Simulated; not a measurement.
Program: an electronic-structure code.

The input (input.yaml):

```yaml
accuracy: low
crystal:
  lattice:
    - [5.542662, 0.0, 0.0]
    - [0.019243, 5.546004, 0.0]
    - [2.712053, 2.651913, 12.069559]
  atoms:
    - { symbol: Na, position: [0.437907, 0.929954, 0.145946] }
    - { symbol: Na, position: [0.277415, 0.759033, 0.470661] }
    - { symbol: Li, position: [0.134282, 0.649723, 0.751366] }
    - { symbol: La, position: [0.764244, 0.255476, 0.487007] }
    - { symbol: La, position: [0.595999, 0.093707, 0.825106] }
    - { symbol: La, position: [0.93762, 0.428164, 0.149447] }
    - { symbol: Ti, position: [0.016446, 0.00254, 0.984189] }
    - { symbol: Ti, position: [0.1774, 0.182403, 0.654979] }
    - { symbol: Ti, position: [0.348445, 0.339386, 0.319402] }
    - { symbol: Ti, position: [0.513371, 0.511478, 0.986838] }
    - { symbol: Ti, position: [0.676556, 0.670579, 0.656925] }
    - { symbol: Ti, position: [0.846004, 0.848165, 0.321093] }
    - { symbol: O, position: [0.058646, 0.555724, 0.315484] }
    - { symbol: O, position: [0.413039, 0.925671, 0.648825] }
    - { symbol: O, position: [0.58228, 0.587681, 0.318025] }
    - { symbol: O, position: [0.08124, 0.006109, 0.834498] }
    - { symbol: O, position: [0.24009, 0.315286, 0.504698] }
    - { symbol: O, position: [0.745818, 0.716644, 0.025746] }
    - { symbol: O, position: [0.731952, 0.229753, 0.979978] }
    - { symbol: O, position: [0.894567, 0.958933, 0.650989] }
    - { symbol: O, position: [0.412694, 0.347428, 0.16996] }
    - { symbol: O, position: [0.578671, 0.650345, 0.836499] }
    - { symbol: O, position: [0.069797, 0.057812, 0.360125] }
    - { symbol: O, position: [0.243541, 0.740318, 0.026383] }
    - { symbol: O, position: [0.240342, 0.262686, 0.984086] }
    - { symbol: O, position: [0.749304, 0.684109, 0.505504] }
    - { symbol: O, position: [0.911254, 0.975079, 0.170344] }
    - { symbol: O, position: [0.414146, 0.399358, 0.693352] }
    - { symbol: O, position: [0.582267, 0.078665, 0.359804] }
    - { symbol: O, position: [0.907992, 0.421121, 0.696077] }
basis:
  ecutwfc: 500.0
kpoints:
  mp_grid: { grid: [2, 2, 1] }
hamiltonian:
  xc: r2scan
scf:
  occupations: { method: fermi_dirac, width: 0.05 }
  lower_state_search: "off"
md:
  timestep: 1
  n_steps: 400
  ensemble: npt_langevin
  temperature: 500.0
  initial_velocities: maxwell_boltzmann
  seed: 519280
  friction: 0.01
  pressure: 0.0
  fix_cell: [angles]
```

Command:

```bash
$ dft run input.yaml --threads 4 --pin off --max-ram 10240MiB --backend cpu --events-out ev --progress --plain --runs-dir out
```

Problem. What happens?

Solution. The input was rejected before any iteration.

```
Error: invalid value for `md.fix_cell`: [angles] moves the lengths of a cell of three orthogonal vectors, or of a hexagonal pair and its axis, to one part in 10,000 — type the conventional cell (crystal.reduce_to_primitive: false), its vectors to more digits where they are rounded, or move the angles too (md.fix_cell: [])
```

The r2SCAN dynamics run behind this (30 atoms in its input) lasted 0.32 s of wall time on 4 threads of AMD EPYC 7571, with a peak memory of 0.15 GiB. The host was shared, and the program was a development build.
